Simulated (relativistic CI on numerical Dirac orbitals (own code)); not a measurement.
# Mt VIII (Mt⁷⁺): levels and lines, part 2 of 2

Aim: the low levels of Mt⁷⁺, their labels and the strongest lines; runs with one setting changed show what the result hangs on.

Calculated with an in-house relativistic CI code, version 4; Dirac-Coulomb-Breit CI, KLI orbitals optimised for each configuration. The steps go on from the part before.

## 3. Slater integrals scaled by 0.9

Settings, as recorded:

```ini
atom Mt  Z=109  charge=7  electrons=102
nucleus A=277  rms_radius_fm=6.0196
hamiltonian dirac-coulomb  breit=on  qed=on  c_scale=1
orbitals kli  potential=per-configuration
slater_scale 0.9
correlation none
mixing on
configurations
  [Rn] 5f14 6d2
  [Rn] 5f14 6d 7s
  [Rn] 5f14 7s2
  [Rn] 5f14 6d 6f
  [Rn] 5f14 7s 7p
  [Rn] 5f14 6d 7p
  [Xe] 4f14 5d10 5f14 6s2 6p5 6d3
  [Rn] 5f14 6f 7s
  [Rn] 5f14 6f2
  [Rn] 5f14 7p2
  [Rn] 5f14 6d 6g
  [Rn] 5f14 6d 7d
  [Rn] 5f14 6d 8s
  [Rn] 5f14 5g 7s
  [Rn] 5f14 6f 7p
  [Rn] 5f14 5g2
  [Rn] 5f14 6d 8p
  [Rn] 5f13 6d3
  [Rn] 5f14 5g 6d
  [Rn] 5f14 6g 7s
  [Xe] 4f14 5d10 5f14 6s2 6p5 6d2 6f
  [Rn] 5f14 6d 7f
  [Rn] 5f14 6g2
  [Rn] 5f14 5g 7p
  [Rn] 5f14 6d 9s
  [Rn] 5f13 6d2 7s
  [Xe] 4f14 5d10 5f14 6s2 6p5 6d2 7s
  [Rn] 5f14 6d 9p
  [Rn] 5f13 5g 6d2
  [Rn] 5f14 6g 7p
end
```

Result record:

```text
{
  "status": "converged",
  "levels [i, E_cm, J2, conf, term, w_term, w_jj]": [
    [0, 0, 4, "5f14 6p6 6d2", "3F", 0.789, 0.9724],
    [1, 17454.963, 0, "5f14 6p6 6d2", "3P", 0.7995, 0.9421],
    [2, 22584.337, 6, "5f14 6p6 6d2", "3F", 0.9947, 0.9947],
    [3, 31020.799, 4, "5f14 6p6 6d2", "3P", 0.4375, 0.9584],
    [4, 32764.054, 8, "5f14 6p6 6d2", "3F", 0.4984, 0.8936],
    [5, 34557.017, 2, "5f14 6p6 6d2", "3P", 0.9947, 0.9947],
    [6, 52962.813, 8, "5f14 6p6 6d2", "1G", 0.4975, 0.894],
    [7, 57361.119, 4, "5f14 6p6 6d2", "3P", 0.5363, 0.9623],
    [8, 79369.522, 0, "5f14 6p6 6d2", "1S", 0.7888, 0.9348],
    [9, 91385.963, 2, "5f14 6p6 6d 7s", "3D", 0.9984, 0.9984],
    [10, 94986.433, 4, "5f14 6p6 6d 7s", "3D", 0.7822, 0.9394],
    [11, 116843.04, 6, "5f14 6p6 6d 7s", "3D", 0.998, 0.998],
    "... 388 more rows left out ..."
  ],
  "n_levels_all": 2402,
  "total_energy [Ha]": -43792.396244,
  "configurations [conf, odd, states, E_av_cm, breit_Ha, qed_Ha, corr_Ha]": [
    ["5f14 6p6 6d2", 0, 45, 39668.1, 71.48, 51.39, "-"],
    ["5f14 6p6 6d 7s", 0, 20, 110741, 71.48, 51.4, "-"],
    ["5f14 6p6 7s2", 0, 1, 193087, 71.48, 51.4, "-"],
    ["5f14 6p6 6d 6f", 1, 140, 358203, 71.48, 51.39, "-"],
    ["5f14 6p6 7s 7p", 1, 12, 322206, 71.48, 51.4, "-"],
    ["5f14 6p6 6d 7p", 1, 60, 246377, 71.48, 51.39, "-"],
    ["5f14 6p5 6d3", 1, 720, 509352, 71.47, 51.39, "-"],
    ["5f14 6p6 6f 7s", 1, 28, 439760, 71.48, 51.4, "-"],
    ["5f14 6p6 6f2", 0, 91, 691435, 71.48, 51.39, "-"],
    ["5f14 6p6 7p2", 0, 15, 467349, 71.48, 51.39, "-"],
    ["5f14 6p6 6d 6g", 0, 180, 576852, 71.48, 51.39, "-"],
    ["5f14 6p6 6d 7d", 0, 100, 389285, 71.48, 51.39, "-"],
    ["5f14 6p6 6d 8s", 0, 20, 400521, 71.48, 51.39, "-"],
    ["5f14 6p6 5g 7s", 0, 36, 575644, 71.48, 51.4, "-"],
    "... 16 more rows left out ..."
  ],
  "ionisation_energy [eV]": 94.2961
}
```

Wall time 7 s (1 thread of Arm Neoverse V1, shared host).

Shifts of the excitation energies against the main run, counted from its lowest level (cm⁻¹):

```
                level  main run    shift
              6d2 3P0   19121.9  -1666.9
              6d2 3F3     22401   +183.2
6d2 [6d3/2 6d5/2] J=2     31728   -707.5
6d2 [6d3/2 6d5/2] J=4     33344   -579.7
              6d2 3P1     35701  -1143.9
    6d2 [6d5/2^2] J=4     53611   -647.8
    6d2 [6d5/2^2] J=2     58193   -831.8
              6d2 1S0     82876  -3506.0
            6d 7s 3D1     92506  -1120.0
            6d 7s 3D2     96369  -1383.0
            6d 7s 3D3    117857  -1013.7
            6d 7s 1D2    128292  -2177.7
```

## 4. The first configuration alone

Settings, as recorded:

```ini
atom Mt  Z=109  charge=7  electrons=102
nucleus A=277  rms_radius_fm=6.0196
hamiltonian dirac-coulomb  breit=on  qed=on  c_scale=1
orbitals kli  potential=per-configuration
slater_scale 1
correlation none
mixing on
configurations
  [Rn] 5f14 6d2
end
```

Result record:

```text
{
  "status": "converged",
  "levels [i, E_cm, J2, conf, term, w_term, w_jj]": [
    [0, 0, 4, "6d2", "3F", 0.8164, 0.9707],
    [1, 19541.097, 0, "6d2", "3P", 0.8289, 0.9348],
    [2, 22180.149, 6, "6d2", "3F", 1, 1],
    [3, 32429.129, 4, "6d2", "3P", 0.478, 0.9677],
    [4, 33708.549, 8, "6d2", "3F", 0.5684, 0.8552],
    [5, 35406.644, 2, "6d2", "3P", 1, 1],
    [6, 54079.463, 8, "6d2", "1G", 0.5684, 0.8552],
    [7, 59278.974, 4, "6d2", "3P", 0.505, 0.9935],
    [8, 84032.386, 0, "6d2", "1S", 0.8289, 0.9348]
  ],
  "n_levels_all": 9,
  "total_energy [Ha]": -43792.378892,
  "configurations [conf, odd, states, E_av_cm, breit_Ha, qed_Ha, corr_Ha]": [
    ["6d2", 0, 45, 35859.7, 71.48, 51.39, "-"]
  ]
}
```

Wall time 0.16 s (1 thread of Arm Neoverse V1, shared host).

Shifts of the excitation energies against the main run, counted from its lowest level (cm⁻¹): (levels that can't be paired are left out)

```
                level  main run    shift
              6d2 3P0   19121.9   +419.2
              6d2 3F3     22401   -221.0
6d2 [6d3/2 6d5/2] J=2     31728   +700.8
6d2 [6d3/2 6d5/2] J=4     33344   +364.8
              6d2 3P1     35701   -294.2
    6d2 [6d5/2^2] J=4     53611   +468.8
    6d2 [6d5/2^2] J=2     58193  +1086.1
              6d2 1S0     82876  +1156.8
```

## 5. Non-relativistic limit (c × 1000)

Settings, as recorded:

```ini
atom Mt  Z=109  charge=7  electrons=102
nucleus A=277  rms_radius_fm=6.0196
hamiltonian dirac-coulomb  breit=off  qed=off  c_scale=1000
orbitals kli  potential=per-configuration
slater_scale 1
correlation none
mixing on
configurations
  [Rn] 5f14 6d2
  [Rn] 5f14 6d 7s
  [Rn] 5f14 7s2
  [Rn] 5f14 6d 6f
  [Rn] 5f14 7s 7p
  [Rn] 5f14 6d 7p
  [Xe] 4f14 5d10 5f14 6s2 6p5 6d3
  [Rn] 5f14 6f 7s
  [Rn] 5f14 6f2
  [Rn] 5f14 7p2
  [Rn] 5f14 6d 6g
  [Rn] 5f14 6d 7d
  [Rn] 5f14 6d 8s
  [Rn] 5f14 5g 7s
  [Rn] 5f14 6f 7p
  [Rn] 5f14 5g2
  [Rn] 5f14 6d 8p
  [Rn] 5f13 6d3
  [Rn] 5f14 5g 6d
  [Rn] 5f14 6g 7s
  [Xe] 4f14 5d10 5f14 6s2 6p5 6d2 6f
  [Rn] 5f14 6d 7f
  [Rn] 5f14 6g2
  [Rn] 5f14 5g 7p
  [Rn] 5f14 6d 9s
  [Rn] 5f13 6d2 7s
  [Xe] 4f14 5d10 5f14 6s2 6p5 6d2 7s
  [Rn] 5f14 6d 9p
  [Rn] 5f13 5g 6d2
  [Rn] 5f14 6g 7p
end
```

Result record:

```text
{
  "status": "converged",
  "levels [i, E_cm, J2, conf, term, w_term, w_jj]": [
    [0, 0, 4, "5f14 6p6 6d2", "3F", 0.9899, 0.6652],
    [1, 0.016644332, 6, "5f14 6p6 6d2", "3F", 0.9899, 0.9899],
    [2, 0.038839436, 8, "5f14 6p6 6d2", "3F", 0.9899, 0.7919],
    [3, 11927.11, 4, "5f14 6p6 6d2", "1D", 0.9888, 0.4746],
    [4, 13562.145, 0, "5f14 6p6 6d2", "3P", 0.9899, 0.594],
    [5, 13562.151, 2, "5f14 6p6 6d2", "3P", 0.9899, 0.9899],
    [6, 13562.162, 4, "5f14 6p6 6d2", "3P", 0.9899, 0.4989],
    [7, 17368.005, 8, "5f14 6p6 6d2", "1G", 0.9882, 0.7906],
    [8, 47631.297, 0, "5f14 6p6 6d2", "1S", 0.9905, 0.5943],
    [9, 207674.88, 2, "5f14 6p6 6d 7s", "3D", 0.997, 0.997],
    [10, 207674.89, 4, "5f14 6p6 6d 7s", "3D", 0.997, 0.5982],
    [11, 207674.91, 6, "5f14 6p6 6d 7s", "3D", 0.997, 0.997],
    "... 388 more rows left out ..."
  ],
  "n_levels_all": 2402,
  "total_energy [Ha]": -38370.97529,
  "configurations [conf, odd, states, E_av_cm, breit_Ha, qed_Ha, corr_Ha]": [
    ["5f14 6p6 6d2", 0, 45, 16606.6, 0, 0, "-"],
    ["5f14 6p6 6d 7s", 0, 20, 210486, 0, 0, "-"],
    ["5f14 6p6 7s2", 0, 1, 421290, 0, 0, "-"],
    ["5f14 6p6 6d 6f", 1, 140, 345093, 0, 0, "-"],
    ["5f14 6p6 7s 7p", 1, 12, 481641, 0, 0, "-"],
    ["5f14 6p6 6d 7p", 1, 60, 278216, 0, 0, "-"],
    ["5f14 6p5 6d3", 1, 720, 353611, 0, 0, "-"],
    ["5f14 6p6 6f 7s", 1, 28, 552118, 0, 0, "-"],
    ["5f14 6p6 6f2", 0, 91, 686581, 0, 0, "-"],
    ["5f14 6p6 7p2", 0, 15, 557495, 0, 0, "-"],
    ["5f14 6p6 6d 6g", 0, 180, 574428, 0, 0, "-"],
    ["5f14 6p6 6d 7d", 0, 100, 388161, 0, 0, "-"],
    ["5f14 6p6 6d 8s", 0, 20, 443528, 0, 0, "-"],
    ["5f14 6p6 5g 7s", 0, 36, 701280, 0, 0, "-"],
    "... 16 more rows left out ..."
  ]
}
```

It took 4.5 s on 1 thread of Arm Neoverse V1, shared host.

How the levels moved (cm⁻¹, from the main run's lowest level): (levels that can't be paired are left out)

```
                level  main run      shift
              6d2 3P0   19121.9    -5559.7
              6d2 3F3     22401   -22401.1
6d2 [6d3/2 6d5/2] J=4     33344   -33343.7
              6d2 3P1     35701   -22138.7
    6d2 [6d5/2^2] J=4     53611   -36242.6
    6d2 [6d5/2^2] J=2     58193   -44630.7
              6d2 1S0     82876   -35244.3
            6d 7s 3D1     92506  +115168.9
            6d 7s 3D2     96369  +111305.4
            6d 7s 3D3    117857   +89818.2
            6d 7s 1D2    128292   +84793.5
```

## 6. The runs side by side

The summary covers parts 1 to 2.

| run | time | mean size of shift, levels followed (cm⁻¹) | lowest level | ionisation energy (eV) |
| --- | --- | --- | --- | --- |
| main run | 7 s | 0 | 6d2 3F2 | 94.377 |
| Slater integrals scaled by 0.9 | 7 s | 1247 | 6d2 3F2 | 94.296 |
| the first configuration alone | 0.16 s | 589 | 6d2 3F2 | - |
| non-relativistic limit (c × 1000) | 4.5 s | 54604 | 6d2 3F2 | - |

The tabulated theoretical ionisation energy (NIST) is 94 eV.

## 7. Outcome

| quantity | value |
| --- | --- |
| lowest level | 6d2 3F2 |
| first excitation | 6d2 3P0, 19121.9 cm⁻¹ |
| lowest level of the other parity | 6d 7p [6d3/2 7p1/2] J=2°, 176131 cm⁻¹ |
| levels in the model | 2402 |
| fastest E1 line (by rate) to the lowest level among the lowest 400 of 2402 levels | 24.57 nm, from 6p5 6d3 3G°3 + 5f13 6p6 6d3 3G° (iii) |
| ionisation energy | 94.377 eV |
| ionisation energy, tabulated theoretical (NIST) | 94 eV |

6d2 3F2 comes out lowest; its LS label holds 80 % and its jj label 97 %; over the low levels the means are 75 and 95 %, so jj coupling describes them better. The ionisation energy agrees with the tabulated theoretical value within its uncertainty of 2.1 eV. Of the changes tried, the run «non-relativistic limit (c × 1000)» moves the low levels most, by 54604 cm⁻¹ on average. Lifetimes count radiative decay inside the model alone.
